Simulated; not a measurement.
# GeSb2Te4: structure and electronic properties, part 3 of 4

This session takes GeSb2Te4 and sets out to find the equilibrium cell, see whether it has a gap, which orbitals make up the states near it and how charge is shared and compare with the cell as listed.

DFT PBE, scalar-relativistic, plane waves, PAW.

## Step 4: Electronic structure at the relaxed geometry

File input.yaml:

```yaml
crystal:
  lattice:
    - [-3.0583613265, 3.0583613265, 6.0658885767]
    - [3.0583613265, -3.0583613265, 6.0658885767]
    - [3.0583613265, 3.0583613265, -6.0658885767]
  atoms:
    - { symbol: Ge, position: [0.0, 0.0, 0.0] }
    - { symbol: Sb, position: [0.5, 0.5, 0.0] }
    - { symbol: Sb, position: [0.25, 0.75, 0.5] }
    - { symbol: Te, position: [0.5034776083, 0.0034776083, 0.5] }
    - { symbol: Te, position: [0.2461633356, 0.2461633356, 0.0] }
    - { symbol: Te, position: [0.9965223917, 0.4965223917, 0.5] }
    - { symbol: Te, position: [0.7538366644, 0.7538366644, 0.0] }
basis:
  ecutwfc: 420
kpoints:
  mp_grid: { grid: [8, 8, 8] }
  band_path:
    path:
      - [[0.0, 0.0, 0.0], [0.0, 0.0, 0.5], [0.25, 0.25, 0.25], [0.0, 0.5, 0.0], [0.0, 0.0, 0.0], [0.5, 0.5, -0.5], [0.31355193, 0.68644807, -0.31355193]]
      - [[-0.31355193, 0.31355193, 0.31355193], [0.0, 0.0, 0.0]]
      - [[0.0, 0.0, 0.5], [-0.12710386, 0.12710386, 0.5]]
      - [[0.5, 0.5, -0.12710386], [0.5, 0.5, -0.5]]
    npoints: 14
hamiltonian:
  xc: pbe
scf:
  occupations: { method: gaussian, width: 0.1 }
  n_extra_bands: 17
output:
  forces: true
  stress: true
  eigenvalues: true
  populations: true
  dos: { projected: true, de: 0.02, nscf_kmesh: { grid: [12, 12, 12] } }
  bader: true
  write_density: true
  write_potential: true
  elf: true
  volumetric_format: npy
```

Started as:

```
$ dft run input.yaml --threads 2 --pin off --max-ram 5120MiB --backend cpu --events-out ev --progress --plain --runs-dir out
```

Standard output:

```text
Warning: RAYON_NUM_THREADS=2 ignored (pool sized by the plan → 2); use --threads N
scf.n_extra_bands = 17 over 54 filled bands (N_el = 108.0): the run solves 71 bands
Engine: dft, aarch64-unknown-linux-gnu
Pseudopotentials: kind: paw
Pseudopotential: Ge, paw, valence charge 14, recommended cutoff 420 eV (normal), Ge.paw
Pseudopotential: Sb, paw, valence charge 15, recommended cutoff 420 eV (normal), Sb.paw
Pseudopotential: Te, paw, valence charge 16, recommended cutoff 420 eV (normal), Te.paw
Functional definition: PBE
  parameter kappa = 0.804
  parameter beta = 0.06672455060314922
  exchange = pbe_x(kappa = kappa, mu = beta*pi^2/3)
  correlation = pbe_c(beta = beta)
Crystal: 7 atoms, lattice volume = 226.951 Å³
Basis set: ecut = 420 eV, 4437 PW (Γ), exchange–correlation on 100×100×100 points (8 copies of the dense FFT grid, shifted against one another)
Bands: 71, of which v1, the nominal top of the filled ones, is band 54 counted from 1 (53 counted from 0)
Symmetry: 8 space group operations
Space group: I-4m2 (ITA 119), of the structure as read, at distance tolerance 6.1e-5 Å
k-points: 59 of 512 (time reversal used)
Non-local potential: Ge, projectors of the file, l = 0: 2, l = 1: 2, l = 2: 3, l = 3: 1
Non-local potential: Sb, projectors of the file, l = 0: 2, l = 1: 2, l = 2: 2, l = 3: 2
Non-local potential: Te, projectors of the file, l = 0: 2, l = 1: 2, l = 2: 2, l = 3: 2
PAW form: soft (Blöchl's): semilocal exchange-correlation on the pseudo side does not see the compensation charge
PAW one-centre angular grid: Ge, 590 points (default); XC on 64 Gauss nodes
PAW one-centre angular grid: Sb, 590 points (default); XC on 64 Gauss nodes
PAW one-centre angular grid: Te, 590 points (default); XC on 64 Gauss nodes
Initial density: superposition of atomic densities (neutral atoms: chi_scale 0, normalization atom), corrected by the library's trained network
Initial wavefunctions: pseudopotential atomic-orbital guess
Functional: x = pbe(κ = 0.804, μ = 0.2195149727645171), c = pbe(β = 0.06672455060314922)
SCF iter   1: F=—  HF=-45183.856007 eV  |F-HF|=—  |Δ(HF+E_count)|=         —  Δρ=1.74e-3  dr2=1.84e-2  ethr=1.77e-3  ⟨swp⟩=8.8  Hψ=19130  notcnv=0  defer=165
preconditioner: auto → Kerker (q_TF=auto, 2.411 Å⁻¹)  [metal: Δε(μ)=0.017 eV  Ē_g=9.557 eV  σ=0.100 eV  W_gap=0.09  n_scr=60 (ndim 8)  ℏωp=15.2 eV  f_vac=0.042  D(μ)=1.32/eV (n_scr^D=0)]
SCF iter   2: F=—  HF=-45183.850447 eV  |F-HF|=—  |Δ(HF+E_count)|=   5.56e-3  Δρ=9.63e-4  dr2=5.20e-3  ethr=1.70e-5  ⟨swp⟩=2.1  Hψ=6186  notcnv=0  defer=182
preconditioner: auto → LDOS  [metal: Δε(μ)=0.031 eV  Ē_g=9.554 eV  σ=0.100 eV  W_gap=0.17  n_scr=60 (ndim 8)  ℏωp=15.2 eV  f_vac=0.042  D(μ)=1.41/eV (n_scr^D=2)  β→1.0]
SCF iter   3: F=—  HF=-45183.850818 eV  |F-HF|=—  |Δ(HF+E_count)|=   3.71e-4  Δρ=6.80e-4  dr2=1.18e-3  ethr=4.82e-6  ⟨swp⟩=3.2  Hψ=7772  notcnv=0  defer=182
SCF iter   4: F=—  HF=-45183.850089 eV  |F-HF|=—  |Δ(HF+E_count)|=   7.29e-4  Δρ=1.26e-4  dr2=4.10e-5  ethr=1.09e-6  ⟨swp⟩=2.0  Hψ=6794  notcnv=0  defer=182
SCF iter   5: F=—  HF=-45183.850065 eV  |F-HF|=—  |Δ(HF+E_count)|=   2.42e-5  Δρ=4.25e-5  dr2=5.33e-6  ethr=3.80e-8  ⟨swp⟩=2.0  Hψ=6799  notcnv=0  defer=182
SCF iter   6: F=—  HF=-45183.850063 eV  |F-HF|=—  |Δ(HF+E_count)|=   1.94e-6  Δρ=1.45e-5  dr2=6.97e-7  ethr=4.93e-9  ⟨swp⟩=2.0  Hψ=6799  notcnv=0  defer=182
SCF iter   7: F=-45183.850063 eV  HF=-45183.850063 eV  |F-HF|=4.77e-8  |Δ(HF+E_count)|=   2.44e-7  Δρ=4.70e-6  dr2=5.75e-8  ethr=9.26e-11  ⟨swp⟩=18.3  Hψ=33483  notcnv=0
SCF 1 converged in 7 iterations: F = -45183.850063 eV  dr2 = 5.75e-8
NSCF: frozen V_eff on 130 k-points
NSCF: frozen V_eff on 163 k-points
SCF converged after 7 iterations
Free energy (F): -45183.850063 eV
Harris-Foulkes:  -45183.850063 eV  (|F-HF|=4.77e-8)
Internal energy: -45183.842539 eV  (E = F + TS)
E sigma→0 (E₀):  -45183.846301 eV
Entropy (-TS):   -0.007524 eV (-1.075 meV/atom)
Fermi energy:    8.193237 eV
--- Per-component energies (eV) ---
  E_band       = -1606.767470
  E_kinetic    = 1240.675346
  E_local      = -11197.421148  (includes V_loc(G=0)·N_el)
  E_nonlocal   = -104.597816
  E_hartree    = 5966.498038
  E_xc         = -847.347968
  E_vxc        = -670.218340  (∫ρ·V_xc dr)
  E_paw        = -29812.586189  (= ΣΔE_a)
  E_vpaw       = -2808.219293  (= ΣTr[D̂ρ^β])
  E_aug_tail   = -0.000494  (compensation charges beyond the density's cutoff)
  E_ewald      = -10429.062307
  E_smearing   = -0.007524  (= −TS)
  E_closure    = 0.000000  (closes the sum)
  Σ components = -45183.850063   (vs F -45183.850063, Δ=0.00e0)
--- Forces (eV/Å), atoms counted from 1 ---
  atom   1  Ge    -0.00000000    -0.00000000     0.00000000
  atom   2  Sb     0.00000000     0.00000000    -0.00000000
  atom   3  Sb    -0.00000000    -0.00000000     0.00000000
  atom   4  Te     0.00000000     0.00000000    -0.00042524
  atom   5  Te     0.00000000     0.00000000    -0.00091201
  atom   6  Te    -0.00000000     0.00000000     0.00042524
  atom   7  Te    -0.00000000     0.00000000     0.00091201
  max |Σ_I F_I| component: 3.69e-18 eV/Å
--- Stress (GPa, compression-positive) ---
        0.004959       0.000000      -0.000000
        0.000000       0.004959      -0.000000
       -0.000000       0.000000       0.001949
  P = ⅓ Tr σ = 0.0040 GPa (0.040 kbar)
--- Band table (eV; the first three rows and the last of 59) ---
  k-point 0: bands = ["-28.5980", "-28.5974", "-28.5854", "-28.5833", "-28.5552", "-28.5552", "-28.5067", "-28.5067", "-28.5067", "-28.5057", "-28.2080", "-28.2071", "-28.2015", "-28.2015", "-28.0693", "-28.0672", "-28.0379", "-28.0379", "-28.0065", "-28.0060", "-21.2498", "-21.2445", "-21.2391", "-21.2370", "-21.2370", "-21.1994", "-21.1975", "-21.1975", "-21.1937", "-21.1845", "-16.6362", "-16.6327", "-16.6204", "-16.6182", "-16.6182", "-4.5467", "-2.5291", "-2.4729", "-2.0927", "-0.5560", "0.0316", "2.2653", "3.0384", "3.2808", "3.2808", "3.8119", "3.8119", "5.3451", "5.3451", "6.6296", "7.3364", "7.7820", "7.7820", "8.0079", "8.8169", "10.3366", "11.1477", "11.8266", "11.8266", "13.2848", "13.2848", "13.4773", "13.5519", "13.5519", "13.6596", "13.8382", "13.8382", "14.1387", "14.1387", "14.1619", "15.3004"]
  k-point 1: bands = ["-28.5979", "-28.5974", "-28.5853", "-28.5834", "-28.5552", "-28.5552", "-28.5067", "-28.5067", "-28.5066", "-28.5057", "-28.2079", "-28.2071", "-28.2015", "-28.2014", "-28.0691", "-28.0674", "-28.0380", "-28.0379", "-28.0065", "-28.0060", "-21.2500", "-21.2446", "-21.2391", "-21.2370", "-21.2370", "-21.1995", "-21.1975", "-21.1975", "-21.1938", "-21.1845", "-16.6362", "-16.6327", "-16.6205", "-16.6182", "-16.6182", "-4.4473", "-2.5523", "-2.4684", "-2.1554", "-0.7587", "-0.2007", "1.8886", "3.1357", "3.5914", "3.6675", "4.0713", "4.1922", "5.4995", "5.6330", "6.4449", "6.9437", "7.8466", "7.9523", "7.9656", "8.7417", "10.3173", "11.1276", "11.2082", "11.5931", "12.6497", "12.8722", "13.0706", "13.1913", "13.4388", "13.4995", "13.5961", "13.7072", "14.3533", "14.5243", "14.6382", "15.3394"]
  k-point 2: bands = ["-28.5977", "-28.5973", "-28.5849", "-28.5838", "-28.5553", "-28.5551", "-28.5068", "-28.5066", "-28.5064", "-28.5059", "-28.2076", "-28.2071", "-28.2015", "-28.2014", "-28.0687", "-28.0677", "-28.0380", "-28.0379", "-28.0064", "-28.0060", "-21.2504", "-21.2447", "-21.2392", "-21.2370", "-21.2370", "-21.1997", "-21.1976", "-21.1976", "-21.1943", "-21.1846", "-16.6363", "-16.6327", "-16.6205", "-16.6182", "-16.6182", "-4.1551", "-2.7269", "-2.3427", "-2.2959", "-1.2179", "-0.6326", "1.1409", "3.4284", "4.4299", "4.6511", "4.7896", "5.0890", "5.9450", "5.9508", "5.9687", "6.7109", "7.8312", "7.9674", "8.0679", "8.5672", "9.8958", "9.9847", "10.2763", "11.1547", "11.5339", "11.5721", "11.7826", "12.8540", "13.1849", "13.6866", "13.8849", "14.1323", "14.8663", "15.4169", "15.6285", "15.8584"]
  k-point 58: bands = ["-28.5980", "-28.5974", "-28.5854", "-28.5833", "-28.5552", "-28.5552", "-28.5067", "-28.5067", "-28.5065", "-28.5059", "-28.2078", "-28.2073", "-28.2015", "-28.2015", "-28.0693", "-28.0672", "-28.0379", "-28.0379", "-28.0064", "-28.0061", "-21.2499", "-21.2445", "-21.2391", "-21.2370", "-21.2370", "-21.1994", "-21.1975", "-21.1975", "-21.1936", "-21.1845", "-16.6362", "-16.6327", "-16.6204", "-16.6182", "-16.6182", "-4.0125", "-3.5617", "-2.4294", "-2.4137", "0.4479", "0.6620", "1.4195", "2.8216", "2.8216", "4.5852", "4.5852", "4.6512", "5.0092", "5.3802", "5.3802", "6.0248", "7.3698", "7.5629", "7.5629", "9.7734", "11.2179", "11.2179", "11.4544", "11.6450", "12.0378", "12.0378", "12.6599", "12.7054", "12.7054", "13.5038", "13.8314", "14.1927", "14.1927", "16.2827", "16.5992", "16.5992"]
--- Löwdin populations: 7 sites ---
  site symbol       q [e]
     0     Ge     14.0503
     1     Sb     14.7125
     2     Sb     14.6763
     3     Te     15.9907
     4     Te     16.1473
     5     Te     15.9907
     6     Te     16.1473
  spilling = 0.002639 (of n_electrons = 108.000000)
--- Bader charges: 7 sites ---
  site symbol  charge [e]  shift [e]
     0     Ge      0.4138     0.0000
     1     Sb      0.4955     0.0000
     2     Sb      0.5511     0.0000
     3     Te     -0.3425     0.0000
     4     Te     -0.3877     0.0000
     5     Te     -0.3425     0.0000
     6     Te     -0.3877     0.0000
  estimated error of the sums over rays = 4.6e-4 e
```

Wall time 4.4 min (2 threads of Arm Neoverse V2, shared host); peak memory 1.7 GiB.

Per atom:

| atom | Löwdin electrons | Bader charge (e) | Bader volume (Å³) |
| --- | --- | --- | --- |
| Ge1 | 14.05 | +0.41 | 21.7 |
| Sb2 | 14.71 | +0.50 | 26.4 |
| Sb3 | 14.68 | +0.55 | 26.0 |
| Te4 | 15.99 | -0.34 | 36.3 |
| Te5 | 16.15 | -0.39 | 40.2 |
| Te6 | 15.99 | -0.34 | 36.3 |
| Te7 | 16.15 | -0.39 | 40.2 |

The Löwdin counts miss 0.28 of the 108 electrons, which the atomic orbitals do not span, so they are no charges.

From bands.tsv, the levels nearest the Fermi level at the path's corners, in eV from the Fermi level:

```tsv
point	band 51	band 52	band 53	band 54	band 55	band 56	band 57	band 58
Γ	-0.86	-0.41	-0.41	-0.18	0.62	2.14	2.95	3.63
X	-0.73	-0.65	-0.48	-0.01	0.01	0.09	0.10	0.27
P	-0.82	-0.82	-0.77	-0.37	-0.12	0.38	0.42	0.60
N	-1.02	-0.80	-0.69	-0.43	0.19	1.00	1.45	1.94
Γ	-0.86	-0.41	-0.41	-0.18	0.62	2.14	2.95	3.63
M	-2.17	-0.82	-0.63	-0.63	1.58	3.02	3.02	3.26
S	-1.12	-0.96	-0.64	-0.33	0.43	0.98	1.32	2.70
S0	-1.12	-0.96	-0.64	-0.33	0.43	0.98	1.32	2.70
Γ	-0.86	-0.41	-0.41	-0.18	0.62	2.14	2.95	3.63
X	-0.73	-0.65	-0.48	-0.01	0.01	0.09	0.10	0.27
R	-1.15	-0.77	-0.38	0.03	0.46	0.56	0.64	0.96
G	-1.15	-0.77	-0.38	0.03	0.46	0.56	0.64	0.96
M	-2.17	-0.82	-0.63	-0.63	1.58	3.02	3.02	3.26
```

States per cell in windows of 1 eV, from dos.tsv and pdos.tsv (zero at the Fermi level):

```csv
from,to,total,Ge 4p,Sb 5p,Te 5p
-8,-7,1.66,0.02,0.03,0.27
-7,-6,0.47,0.00,0.01,0.06
-6,-5,0.32,0.03,0.11,0.16
-5,-4,2.96,0.25,1.05,1.54
-4,-3,4.73,0.41,1.50,2.58
-3,-2,5.48,0.63,1.14,3.37
-2,-1,4.69,0.34,0.68,3.27
-1,0,5.84,0.17,0.40,4.73
0,1,2.55,0.43,1.11,0.72
1,2,3.82,0.82,1.33,1.26
2,3,3.77,0.57,1.36,1.46
3,4,4.49,0.67,1.10,1.39
4,5,4.72,0.70,0.77,1.21
5,6,4.88,0.43,0.40,0.69
```

A further 82 or so states lie below the table's range.

Axes a, b and c in the maps are those of this run's conventional cell (a, b, c = 6.117, 6.117, 12.132 Å).

Density in a lattice plane of the grid's cell (edges 6.12 and 12.13 Å, at 0.000 of the third edge), which holds Ge and Sb and Te.

Ten even steps from '0' (0.01 e/Å³) to '9' (56.31 e/Å³):
```
000000000000
000000000000
000000000000
000000000000
210000000001
000000000000
000000000000
000000000000
000000000000
410001310001
000000000000
000000000000
000000000000
000000000000
210000300001
000000000000
000000000000
000000000000
000000000000
910001310001
```
Columns run along the first of these edges and rows up along the second, over one cell in 12 and 20 even steps from the bottom left corner. Atoms in the plane (fractional): Ge at (0.00, 0.00), Sb at (0.00, 0.50), Sb at (0.50, 0.25), Te at (0.50, 0.50), Te at (0.00, 0.25), Te at (0.50, 1.00), Te at (0.00, 0.75).

ELF in the same plane.

Ten even steps from ' ' (0.00) to '@' (0.80):
```
--++++++##++::++##++++++
++++::..**%%%%%%**..::++
####**..  --++--  ..**##
::++%%%%..      ..%%%%++
  ::##@@--      --@@##::
--++%%##..      ..##%%++
####++..  --++--  ..++##
++++--..**%%%%%%**..--++
..--++++##++::++##++++--
  ..==****......****==..
..--++++**++--++**++++--
++++--..==##%%##==..--++
##**--..--++++++::..--**
--++**====--::--====**++
  ..****==..  ..==****..
::==**====--::--====**==
####==..--++++++--..==##
++++::..++##%%##++..::++
--++++==##++--++##==++++
++::++**##......##**++::
```
Columns run along the first of these edges and rows up along the second, over one cell in 12 and 20 even steps from the bottom left corner. Atoms in the plane (fractional): Ge at (0.00, 0.00), Sb at (0.00, 0.50), Sb at (0.50, 0.25), Te at (0.50, 0.50), Te at (0.00, 0.25), Te at (0.50, 1.00), Te at (0.00, 0.75).

Both are smooth fields of the valence electrons: close to the nuclei they are not physical.

Outside the cores ELF peaks at 0.81 beside Te, off the lines to its neighbours, 1.3 Å from Te; 0.66 on the Te–Sb line, 1.2 Å from Te; 0.63 on the Te–Ge line, 1.3 Å from Te.

[end of part 3 of 4]
